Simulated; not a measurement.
# SiO2: a normal mode against strain, part 2 of 2

Aim: map the energy of SiO₂ (P4_2/mnm, No. 136; 6 atoms in the cell) over two coordinates, and find its wells, ridges and stiffness.

DFT LDA, scalar-relativistic, plane waves, PAW. Earlier steps stand in the parts before.

## (7) Grid point (−0.113 Å, 7.00 %)

Input file input.yaml:

```yaml
crystal:
  lattice:
    - [4.1551517022, 0.0, 0.0]
    - [0.0, 4.4460123214, 0.0]
    - [0.0, 0.0, 2.6613102772]
  atoms:
    - { symbol: Si, position: [0.5, 0.5, 0.5] }
    - { symbol: Si, position: [0.0, 0.0, 0.0] }
    - { symbol: O, position: [0.6751613848, 0.713689214, 0.0] }
    - { symbol: O, position: [0.1751613848, 0.786310786, 0.5] }
    - { symbol: O, position: [0.3248386152, 0.286310786, 0.0] }
    - { symbol: O, position: [0.8248386152, 0.213689214, 0.5] }
basis:
  ecutwfc: 520.0
kpoints:
  mp_grid: { grid: [6, 6, 8] }
hamiltonian:
  xc: lda
  pseudopotentials: { kind: paw, paw: { folder: soft_1 } }
scf:
  occupations: { method: gaussian, width: 0.05 }
output:
  forces: true
  stress: true
  eigenvalues: true
```

Started as:

```
$ dft run input.yaml --threads 2 --pin off --max-ram 4096MiB --backend cpu --events-out ev --progress --plain --runs-dir out
```

What it wrote:

```text
[... 35 lines left out ...]
SCF 1 converged in 7 iterations: F = -3444.898797 eV  dr2 = 4.93e-9
SCF converged after 7 iterations
Free energy (F): -3444.898797 eV
Harris-Foulkes:  -3444.898797 eV  (|F-HF|=2.81e-9)
Internal energy: -3444.898797 eV  (E = F + TS)
E sigma→0 (E₀):  -3444.898797 eV
Fermi energy:    11.667182 eV
--- Per-component energies (eV) ---
  E_band       = 37.352922
  E_kinetic    = 773.746780
  E_local      = -1237.158476  (includes V_loc(G=0)·N_el)
  E_nonlocal   = 258.799434
  E_hartree    = 445.760493
  E_xc         = -397.328062
  E_vxc        = -463.730428  (∫ρ·V_xc dr)
  E_paw        = -1579.950990  (= ΣΔE_a)
  E_vpaw       = -185.828454  (= ΣTr[D̂ρ^β])
  E_aug_tail   = 0.000903  (compensation charges beyond the density's cutoff)
  E_ewald      = -1709.325225
  E_core_change = 0.556347  (= ΣΔE_core)
  E_smearing   = -0.000000  (= −TS)
  E_closure    = -0.000000  (closes the sum)
  Σ components = -3444.898797   (vs F -3444.898797, Δ=0.00e0)
--- Forces (eV/Å), atoms counted from 1 ---
  atom   1  Si     0.00000000     0.00000000     0.00000000
  atom   2  Si     0.00000000     0.00000000     0.00000000
  atom   3  O     -0.20766331    -1.15816310     0.00000000
  atom   4  O     -0.20766331     1.15816310     0.00000000
  atom   5  O      0.20766331     1.15816310     0.00000000
  atom   6  O      0.20766331    -1.15816310     0.00000000
  max |Σ_I F_I| component: 2.22e-16 eV/Å
--- Stress (GPa, compression-positive) ---
       -6.100849       0.000000       0.000000
        0.000000     -41.278135       0.000000
        0.000000       0.000000     -10.363083
  P = ⅓ Tr σ = -19.2474 GPa (-192.474 kbar)
--- Band table (eV; the first three rows and the last of 80) ---
  k-point 0: bands = ["-12.4398", "-9.4556", "-8.7508", "-8.6672", "-1.3229", "2.4978", "3.4055", "3.5816", "4.4999", "4.5760", "6.3276", "6.8986", "7.1895", "8.0309", "8.9342", "9.4230", "13.9114", "16.1390", "17.2284", "18.0733", "19.9463"]
  k-point 1: bands = ["-12.2312", "-9.3244", "-8.7123", "-8.5761", "-1.2217", "2.6885", "3.6242", "3.7394", "3.9491", "4.2623", "5.6143", "6.1814", "6.3646", "7.9764", "8.7369", "9.2614", "14.5828", "17.1577", "18.0653", "18.8984", "19.3231"]
  k-point 2: bands = ["-11.6331", "-8.9717", "-8.7062", "-8.3560", "-0.9834", "2.9274", "3.2293", "3.2494", "4.1709", "4.2059", "4.2977", "4.6925", "5.0781", "7.7377", "8.1495", "8.7167", "15.6194", "18.6699", "18.9759", "19.7182", "20.3765"]
  k-point 79: bands = ["-9.4446", "-9.4446", "-8.4087", "-8.4087", "-0.9820", "-0.9820", "1.5327", "1.5327", "4.9051", "4.9051", "4.9066", "4.9066", "7.7559", "7.7559", "8.0223", "8.0223", "15.3808", "15.3808", "19.2926", "19.2926", "20.4464"]
```

It took 6.1 s on 2 threads of Arm Neoverse N1, shared host; peak memory 0.35 GiB.

That is 0.57 eV from the zero.

## (8) Grid point (−0.113 Å, −2.33 %)

Changes to input.yaml since step 7:

```diff
@@ -3,3 +3,3 @@
     - [4.1551517022, 0.0, 0.0]
-    - [0.0, 4.4460123214, 0.0]
+    - [0.0, 4.0583366675, 0.0]
     - [0.0, 0.0, 2.6613102772]
```

Started as:

```
$ dft run input.yaml --threads 2 --pin off --max-ram 4096MiB --backend cpu --events-out ev --progress --plain --runs-dir out
```

What it wrote:

```text
[... 35 lines left out ...]
SCF 1 converged in 7 iterations: F = -3445.393287 eV  dr2 = 9.28e-9
SCF converged after 7 iterations
Free energy (F): -3445.393287 eV
Harris-Foulkes:  -3445.393287 eV  (|F-HF|=6.26e-9)
Internal energy: -3445.393287 eV  (E = F + TS)
E sigma→0 (E₀):  -3445.393287 eV
Fermi energy:    13.845953 eV
--- Per-component energies (eV) ---
  E_band       = 71.915360
  E_kinetic    = 787.551445
  E_local      = -1172.166478  (includes V_loc(G=0)·N_el)
  E_nonlocal   = 262.090580
  E_hartree    = 426.011305
  E_xc         = -401.174158
  E_vxc        = -468.589895  (∫ρ·V_xc dr)
  E_paw        = -1582.627595  (= ΣΔE_a)
  E_vpaw       = -188.997047  (= ΣTr[D̂ρ^β])
  E_aug_tail   = 0.000943  (compensation charges beyond the density's cutoff)
  E_ewald      = -1765.635677
  E_core_change = 0.556347  (= ΣΔE_core)
  E_smearing   = -0.000000  (= −TS)
  E_closure    = 0.000000  (closes the sum)
  Σ components = -3445.393287   (vs F -3445.393287, Δ=0.00e0)
--- Forces (eV/Å), atoms counted from 1 ---
  atom   1  Si     0.00000000     0.00000000     0.00000000
  atom   2  Si     0.00000000     0.00000000     0.00000000
  atom   3  O      0.32653056    -0.03199887     0.00000000
  atom   4  O      0.32653056     0.03199887     0.00000000
  atom   5  O     -0.32653056     0.03199887     0.00000000
  atom   6  O     -0.32653056    -0.03199887     0.00000000
  max |Σ_I F_I| component: 0.00e0 eV/Å
--- Stress (GPa, compression-positive) ---
        9.123306       0.000000       0.000000
        0.000000       7.302834       0.000000
        0.000000       0.000000       3.147848
  P = ⅓ Tr σ = 6.5247 GPa (65.247 kbar)
--- Band table (eV; the first three rows and the last of 80) ---
  k-point 0: bands = ["-11.8796", "-7.9551", "-7.8720", "-7.6496", "-0.2157", "3.8511", "4.1845", "4.6906", "5.1352", "5.5904", "7.5284", "7.6213", "8.2546", "10.0184", "10.0353", "10.6821", "17.0099", "17.2314", "19.2554", "19.3817", "22.0615"]
  k-point 1: bands = ["-11.6649", "-7.8417", "-7.7625", "-7.6352", "-0.1468", "4.0301", "4.3483", "4.6522", "4.8572", "5.2755", "6.8469", "6.9158", "7.5687", "9.8354", "9.8875", "10.4894", "17.7179", "18.3671", "20.1375", "20.2935", "21.1558"]
  k-point 2: bands = ["-11.0456", "-7.7109", "-7.5470", "-7.4811", "-0.0013", "3.7495", "4.1666", "4.5030", "5.1295", "5.3038", "5.4909", "5.4909", "6.3982", "9.2673", "9.4294", "9.8607", "18.7745", "20.6431", "21.0030", "22.0240", "22.2401"]
  k-point 79: bands = ["-8.5871", "-8.5871", "-7.3725", "-7.3725", "-0.2367", "-0.2367", "2.2739", "2.2739", "6.2807", "6.2807", "6.2935", "6.2935", "9.0064", "9.0064", "9.2939", "9.2939", "18.3894", "18.3894", "21.8178", "21.8178", "22.5947"]
```

It took 5.6 s on 2 threads of Arm Neoverse N1, shared host; peak memory 0.34 GiB.

Energy on the map's scale: 0.08 eV.

## (9) Grid point (0.113 Å, 7.00 %)

Input file input.yaml:

```yaml
crystal:
  lattice:
    - [4.1551517022, 0.0, 0.0]
    - [0.0, 4.4460123214, 0.0]
    - [0.0, 0.0, 2.6613102772]
  atoms:
    - { symbol: Si, position: [0.5, 0.5, 0.5] }
    - { symbol: Si, position: [0.0, 0.0, 0.0] }
    - { symbol: O, position: [0.713689214, 0.6751613848, 0.0] }
    - { symbol: O, position: [0.213689214, 0.8248386152, 0.5] }
    - { symbol: O, position: [0.286310786, 0.3248386152, 0.0] }
    - { symbol: O, position: [0.786310786, 0.1751613848, 0.5] }
basis:
  ecutwfc: 520.0
kpoints:
  mp_grid: { grid: [6, 6, 8] }
hamiltonian:
  xc: lda
  pseudopotentials: { kind: paw, paw: { folder: soft_1 } }
scf:
  occupations: { method: gaussian, width: 0.05 }
output:
  forces: true
  stress: true
  eigenvalues: true
```

Started as:

```
$ dft run input.yaml --threads 2 --pin off --max-ram 4096MiB --backend cpu --events-out ev --progress --plain --runs-dir out
```

What it wrote:

```text
Warning: <dir> the record states the generating functional pbe (its physics header spells it `PBE`), which answers neither for hamiltonian.xc's functional nor for the lda family's — results may be inconsistent (PPs are generated against a specific XC)
Warning: <dir> the record states the generating functional pbe (its physics header spells it `PBE`), which answers neither for hamiltonian.xc's functional nor for the lda family's — results may be inconsistent (PPs are generated against a specific XC)
Warning: RAYON_NUM_THREADS=2 ignored (pool sized by the plan → 2); use --threads N
[... 7 set-up lines as earlier in the session ...]
Crystal: 6 atoms, lattice volume = 49.165 Å³
Basis set: ecut = 520 eV, 1319 PW (Γ)
Bands: 22, of which v1, the nominal top of the filled ones, is band 16 counted from 1 (15 counted from 0)
[... 2 set-up lines as earlier in the session ...]
k-points: 80 of 288
[... 10 set-up lines as earlier in the session ...]
SCF iter   1: F=—  HF=-3447.007678 eV  |F-HF|=—  |Δ(HF+E_count)|=         —  Δρ=1.27e-1  dr2=6.56e0  ethr=3.10e-3  ⟨swp⟩=6.1  Hψ=9607  notcnv=0
preconditioner: auto → none  [insulator: Δε(μ)=6.036 eV  Ē_g=18.589 eV  σ=0.050 eV  W_gap=1.00  n_scr=10 (ndim 8)  ℏωp=30.0 eV  f_vac=0.000  D(μ)=0.00/eV (n_scr^D=0)  ε∞_Penn≈3.6]
SCF iter   2: F=—  HF=-3445.348566 eV  |F-HF|=—  |Δ(HF+E_count)|=    1.66e0  Δρ=6.42e-2  dr2=8.10e-1  ethr=3.10e-3  ⟨swp⟩=3.0  Hψ=4319  notcnv=0  defer=150
SCF iter   3: F=—  HF=-3445.139598 eV  |F-HF|=—  |Δ(HF+E_count)|=   2.09e-1  Δρ=2.17e-2  dr2=8.39e-2  ethr=2.53e-3  ⟨swp⟩=2.3  Hψ=3364  notcnv=0  defer=150
SCF iter   4: F=—  HF=-3445.141100 eV  |F-HF|=—  |Δ(HF+E_count)|=   1.50e-3  Δρ=1.60e-3  dr2=4.41e-4  ethr=2.62e-4  ⟨swp⟩=2.1  Hψ=2141  notcnv=0  defer=150
SCF iter   5: F=—  HF=-3445.141301 eV  |F-HF|=—  |Δ(HF+E_count)|=   2.01e-4  Δρ=2.22e-4  dr2=8.46e-6  ethr=1.38e-6  ⟨swp⟩=2.4  Hψ=2916  notcnv=0  defer=70
automatic band count: iteration 5 solves 21 bands in place of 22: the levels show a gap, and the empty bands left out lie too high to hold charge; the band table lists the bands solved (type scf.n_extra_bands for more)
SCF iter   6: F=—  HF=-3445.141306 eV  |F-HF|=—  |Δ(HF+E_count)|=   5.12e-6  Δρ=4.07e-5  dr2=3.85e-7  ethr=2.64e-8  ⟨swp⟩=2.0  Hψ=2850  notcnv=0  defer=70
SCF iter   7: F=-3445.141306 eV  HF=-3445.141306 eV  |F-HF|=4.09e-9  |Δ(HF+E_count)|=   9.91e-8  Δρ=4.89e-6  dr2=6.68e-9  ethr=3.13e-10  ⟨swp⟩=10.5  Hψ=8874  notcnv=0
SCF 1 converged in 7 iterations: F = -3445.141306 eV  dr2 = 6.68e-9
SCF converged after 7 iterations
Free energy (F): -3445.141306 eV
Harris-Foulkes:  -3445.141306 eV  (|F-HF|=4.09e-9)
Internal energy: -3445.141306 eV  (E = F + TS)
E sigma→0 (E₀):  -3445.141306 eV
Fermi energy:    11.547741 eV
--- Per-component energies (eV) ---
  E_band       = 36.254638
  E_kinetic    = 773.877237
  E_local      = -1237.251735  (includes V_loc(G=0)·N_el)
  E_nonlocal   = 258.919371
  E_hartree    = 445.209503
  E_xc         = -397.396517
  E_vxc        = -463.805609  (∫ρ·V_xc dr)
  E_paw        = -1580.023015  (= ΣΔE_a)
  E_vpaw       = -185.907127  (= ΣTr[D̂ρ^β])
  E_aug_tail   = 0.000883  (compensation charges beyond the density's cutoff)
  E_ewald      = -1709.033381
  E_core_change = 0.556347  (= ΣΔE_core)
  E_smearing   = -0.000000  (= −TS)
  E_closure    = 0.000000  (closes the sum)
  Σ components = -3445.141306   (vs F -3445.141306, Δ=0.00e0)
--- Forces (eV/Å), atoms counted from 1 ---
  atom   1  Si    -0.00000000    -0.00000000     0.00000000
  atom   2  Si    -0.00000000     0.00000000     0.00000000
  atom   3  O     -0.61185941    -0.28920350     0.00000000
  atom   4  O     -0.61185941     0.28920350     0.00000000
  atom   5  O      0.61185941     0.28920350     0.00000000
  atom   6  O      0.61185941    -0.28920350     0.00000000
  max |Σ_I F_I| component: 1.11e-16 eV/Å
--- Stress (GPa, compression-positive) ---
      -16.582757       0.000000       0.000000
        0.000000     -27.461641       0.000000
        0.000000       0.000000     -13.155833
  P = ⅓ Tr σ = -19.0667 GPa (-190.667 kbar)
--- Band table (eV; the first three rows and the last of 80) ---
  k-point 0: bands = ["-12.4690", "-9.1872", "-8.9643", "-8.9355", "-1.1190", "2.7579", "3.3760", "3.4443", "4.4215", "4.5098", "6.4593", "6.6138", "6.9839", "8.3525", "8.6674", "9.0730", "14.0225", "16.0311", "17.2229", "17.9873", "20.1936"]
  k-point 1: bands = ["-12.2618", "-9.0684", "-8.9164", "-8.8297", "-1.0317", "2.9360", "3.5456", "3.6011", "3.9412", "4.1768", "5.7407", "5.9161", "6.1809", "8.2353", "8.5363", "8.9539", "14.7307", "17.0617", "18.0030", "18.8333", "19.5042"]
  k-point 2: bands = ["-11.6688", "-8.8791", "-8.7568", "-8.5608", "-0.8554", "2.8476", "3.1162", "3.4129", "3.9872", "4.3292", "4.3544", "4.5098", "4.9805", "7.8217", "8.1218", "8.5140", "15.8279", "18.6741", "19.1281", "19.5162", "20.4521"]
  k-point 79: bands = ["-9.5177", "-9.5177", "-8.4165", "-8.4165", "-0.9843", "-0.9843", "1.5393", "1.5393", "4.8433", "4.8433", "4.9865", "4.9865", "7.5065", "7.5065", "7.9340", "7.9340", "15.6615", "15.6615", "19.1349", "19.1349", "20.8470"]
```

Wall time 6 s (2 threads of Arm Neoverse N1, shared host); peak memory 0.35 GiB.

Energy on the map's scale: 0.33 eV.

## (10) Grid point (−0.226 Å, −4.67 %)

Input file input.yaml:

```yaml
crystal:
  lattice:
    - [4.1551517022, 0.0, 0.0]
    - [0.0, 3.9611061177, 0.0]
    - [0.0, 0.0, 2.6613102772]
  atoms:
    - { symbol: Si, position: [0.5, 0.5, 0.5] }
    - { symbol: Si, position: [0.0, 0.0, 0.0] }
    - { symbol: O, position: [0.6558974702, 0.7329531286, 0.0] }
    - { symbol: O, position: [0.1558974702, 0.7670468714, 0.5] }
    - { symbol: O, position: [0.3441025298, 0.2670468714, 0.0] }
    - { symbol: O, position: [0.8441025298, 0.2329531286, 0.5] }
basis:
  ecutwfc: 520.0
kpoints:
  mp_grid: { grid: [6, 6, 8] }
hamiltonian:
  xc: lda
  pseudopotentials: { kind: paw, paw: { folder: soft_1 } }
scf:
  occupations: { method: gaussian, width: 0.05 }
output:
  forces: true
  stress: true
  eigenvalues: true
```

Started as:

```
$ dft run input.yaml --threads 2 --pin off --max-ram 4096MiB --backend cpu --events-out ev --progress --plain --runs-dir out
```

What it wrote:

```text
Warning: <dir> the record states the generating functional pbe (its physics header spells it `PBE`), which answers neither for hamiltonian.xc's functional nor for the lda family's — results may be inconsistent (PPs are generated against a specific XC)
Warning: <dir> the record states the generating functional pbe (its physics header spells it `PBE`), which answers neither for hamiltonian.xc's functional nor for the lda family's — results may be inconsistent (PPs are generated against a specific XC)
Warning: RAYON_NUM_THREADS=2 ignored (pool sized by the plan → 2); use --threads N
[... 7 set-up lines as earlier in the session ...]
Crystal: 6 atoms, lattice volume = 43.802 Å³
Basis set: ecut = 520 eV, 1181 PW (Γ)
Bands: 22, of which v1, the nominal top of the filled ones, is band 16 counted from 1 (15 counted from 0)
[... 1 set-up line as earlier in the session ...]
Space group: Pnnm (ITA 58), of the structure as read, at distance tolerance 3.5e-5 Å
k-points: 80 of 288
[... 10 set-up lines as earlier in the session ...]
SCF iter   1: F=—  HF=-3447.297313 eV  |F-HF|=—  |Δ(HF+E_count)|=         —  Δρ=1.48e-1  dr2=7.40e0  ethr=3.10e-3  ⟨swp⟩=6.0  Hψ=9686  notcnv=0
preconditioner: auto → none  [insulator: Δε(μ)=7.930 eV  Ē_g=19.973 eV  σ=0.050 eV  W_gap=1.00  n_scr=10 (ndim 8)  ℏωp=31.7 eV  f_vac=0.000  D(μ)=0.00/eV (n_scr^D=0)  ε∞_Penn≈3.5]
SCF iter   2: F=—  HF=-3445.267122 eV  |F-HF|=—  |Δ(HF+E_count)|=    2.03e0  Δρ=6.41e-2  dr2=6.64e-1  ethr=3.10e-3  ⟨swp⟩=3.1  Hψ=4403  notcnv=0  defer=147
SCF iter   3: F=—  HF=-3445.100102 eV  |F-HF|=—  |Δ(HF+E_count)|=   1.67e-1  Δρ=2.27e-2  dr2=8.03e-2  ethr=2.07e-3  ⟨swp⟩=2.3  Hψ=3256  notcnv=0  defer=148
SCF iter   4: F=—  HF=-3445.102077 eV  |F-HF|=—  |Δ(HF+E_count)|=   1.97e-3  Δρ=1.97e-3  dr2=5.75e-4  ethr=2.51e-4  ⟨swp⟩=2.0  Hψ=2125  notcnv=0  defer=148
SCF iter   5: F=—  HF=-3445.102285 eV  |F-HF|=—  |Δ(HF+E_count)|=   2.08e-4  Δρ=2.40e-4  dr2=8.67e-6  ethr=1.80e-6  ⟨swp⟩=2.5  Hψ=2896  notcnv=0  defer=68
automatic band count: iteration 5 solves 21 bands in place of 22: the levels show a gap, and the empty bands left out lie too high to hold charge; the band table lists the bands solved (type scf.n_extra_bands for more)
SCF iter   6: F=—  HF=-3445.102290 eV  |F-HF|=—  |Δ(HF+E_count)|=   4.80e-6  Δρ=3.60e-5  dr2=2.62e-7  ethr=2.71e-8  ⟨swp⟩=2.0  Hψ=2865  notcnv=0  defer=68
SCF iter   7: F=-3445.102289 eV  HF=-3445.102289 eV  |F-HF|=8.83e-9  |Δ(HF+E_count)|=   2.87e-8  Δρ=8.11e-6  dr2=1.34e-8  ethr=3.13e-10  ⟨swp⟩=9.8  Hψ=8569  notcnv=0
SCF 1 converged in 7 iterations: F = -3445.102289 eV  dr2 = 1.34e-8
SCF converged after 7 iterations
Free energy (F): -3445.102289 eV
Harris-Foulkes:  -3445.102289 eV  (|F-HF|=8.83e-9)
Internal energy: -3445.102289 eV  (E = F + TS)
E sigma→0 (E₀):  -3445.102289 eV
Fermi energy:    14.097483 eV
--- Per-component energies (eV) ---
  E_band       = 85.060941
  E_kinetic    = 789.801251
  E_local      = -1140.424616  (includes V_loc(G=0)·N_el)
  E_nonlocal   = 262.510879
  E_hartree    = 415.985544
  E_xc         = -401.918693
  E_vxc        = -469.540647  (∫ρ·V_xc dr)
  E_paw        = -1582.852484  (= ΣΔE_a)
  E_vpaw       = -189.261650  (= ΣTr[D̂ρ^β])
  E_aug_tail   = 0.000923  (compensation charges beyond the density's cutoff)
  E_ewald      = -1788.761442
  E_core_change = 0.556347  (= ΣΔE_core)
  E_smearing   = -0.000000  (= −TS)
  E_closure    = -0.000000  (closes the sum)
  Σ components = -3445.102289   (vs F -3445.102289, Δ=0.00e0)
--- Forces (eV/Å), atoms counted from 1 ---
  atom   1  Si     0.00000000    -0.00000000     0.00000000
  atom   2  Si     0.00000000     0.00000000     0.00000000
  atom   3  O      0.80437189    -0.28727622     0.00000000
  atom   4  O      0.80437189     0.28727622     0.00000000
  atom   5  O     -0.80437189     0.28727622     0.00000000
  atom   6  O     -0.80437189    -0.28727622     0.00000000
  max |Σ_I F_I| component: 5.55e-17 eV/Å
--- Stress (GPa, compression-positive) ---
       15.856361       0.000000       0.000000
        0.000000      16.592991       0.000000
        0.000000       0.000000       3.100400
  P = ⅓ Tr σ = 11.8499 GPa (118.499 kbar)
--- Band table (eV; the first three rows and the last of 80) ---
  k-point 0: bands = ["-11.6069", "-7.5141", "-7.3502", "-7.3052", "0.2656", "3.8931", "4.4638", "5.4482", "5.6111", "5.9790", "7.9171", "8.1057", "8.6246", "10.5886", "10.5996", "10.7146", "17.4804", "17.6104", "19.7362", "19.9566", "22.9444"]
  k-point 1: bands = ["-11.3912", "-7.3990", "-7.2949", "-7.2427", "0.3394", "4.0703", "4.5075", "5.0748", "5.6861", "5.7540", "7.2590", "7.4073", "7.9009", "10.3995", "10.4518", "10.5799", "18.3308", "18.6350", "20.5852", "20.8664", "21.9309"]
  k-point 2: bands = ["-10.7686", "-7.3829", "-7.0984", "-6.9681", "0.4860", "3.9552", "4.5223", "4.6075", "5.4936", "5.7996", "5.9715", "6.3252", "6.6969", "9.7844", "9.9227", "10.1658", "19.3867", "20.9902", "21.6148", "22.4045", "22.8073"]
  k-point 79: bands = ["-8.1564", "-8.1564", "-7.0613", "-7.0613", "0.1760", "0.1760", "2.5443", "2.5443", "6.7579", "6.7579", "6.8330", "6.8330", "9.2337", "9.2337", "9.9036", "9.9036", "19.0957", "19.0957", "22.0683", "22.0683", "23.3494"]
```

Wall time 5.3 s (2 threads of Arm Neoverse N1, shared host); peak memory 0.34 GiB.

Energy on the map's scale: 0.37 eV.

## (11) The map

72 points were computed, 5 more follow by symmetry. Energies in eV, from the relaxed high-symmetry cell:

```tsv
normal strain along y (%) ↓, amplitude of mode 4 (219 cm⁻¹), largest displacement in the unstrained cell (Å) →	−0.283	−0.226	−0.170	−0.113	−0.057	0.000	0.057	0.113	0.170	0.226	0.283
7.00	1.37	1.03	0.77	0.57	0.43	0.35	0.31	0.33	0.41	0.57	0.83
4.67	1.04	0.72	0.50	0.33	0.22	0.16	0.14	0.18	0.27	0.44	0.70
2.33	0.78	0.50	0.30	0.16	0.08	0.04	0.04	0.09	0.19	0.36	0.62
0.00	0.62	0.36	0.18	0.08	0.02	0.00	0.02	0.08	0.18	0.36	0.62
−2.33	0.56	0.31	0.16	0.08	0.04	0.04	0.08	0.15	0.26	0.44	0.70
−4.67	0.60	0.37	0.24	0.18	0.16	0.18	0.23	0.31	0.44	0.62	0.88
−7.00	0.75	0.54	0.43	0.38	0.39	0.43	0.49	0.58	0.72	0.90	1.17
```

On the same grid, largest force on an atom (eV/Å):

```tsv
normal strain along y (%) ↓, amplitude of mode 4 (219 cm⁻¹), largest displacement in the unstrained cell (Å) →	−0.283	−0.226	−0.170	−0.113	−0.057	0.000	0.057	0.113	0.170	0.226	0.283
7.00	2.10	1.74	1.43	1.18	0.96	0.79	0.68	0.68	0.83	1.13	1.58
4.67	1.87	1.46	1.13	0.87	0.66	0.51	0.43	0.50	0.71	1.05	1.52
2.33	1.66	1.20	0.86	0.59	0.38	0.24	0.23	0.39	0.65	1.01	1.49
0.00	1.47	0.99	0.63	0.36	0.17	0.00	0.17	0.36	0.63	0.99	1.47
−2.33	1.35	0.86	0.53	0.33	0.24	0.22	0.27	0.41	0.64	0.99	1.47
−4.67	1.31	0.85	0.61	0.50	0.45	0.41	0.40	0.47	0.67	1.01	1.49
−7.00	1.38	0.99	0.81	0.73	0.66	0.57	0.50	0.53	0.71	1.05	1.52
```

## (12) What came out

The summary covers parts 1 to 2.

| quantity | value |
| --- | --- |
| lowest point | (0.000 Å, 0.00 %), 0.00 eV |
| highest computed point | (−0.283 Å, 7.00 %), 1.37 eV above the lowest |
| largest force on an atom (eV/Å) | 0.00 at (0.000 Å, 0.00 %) to 2.10 at (−0.283 Å, 7.00 %); 0.00 at the lowest point |
| time for all points | 7.3 min on 2 threads, shared host |

In words: The lowest computed point is at (0.000 Å, 0.00 %), which is the relaxed high-symmetry cell itself. The grid shows no well of another kind. The highest computed point, (−0.283 Å, 7.00 %), lies 1.37 eV above the lowest. Round the minimum the valley is somewhat tilted: raising the first coordinate shifts the best value of normal strain along y upwards (coupling k₁₂/√(k₁₁k₂₂) about −0.3).
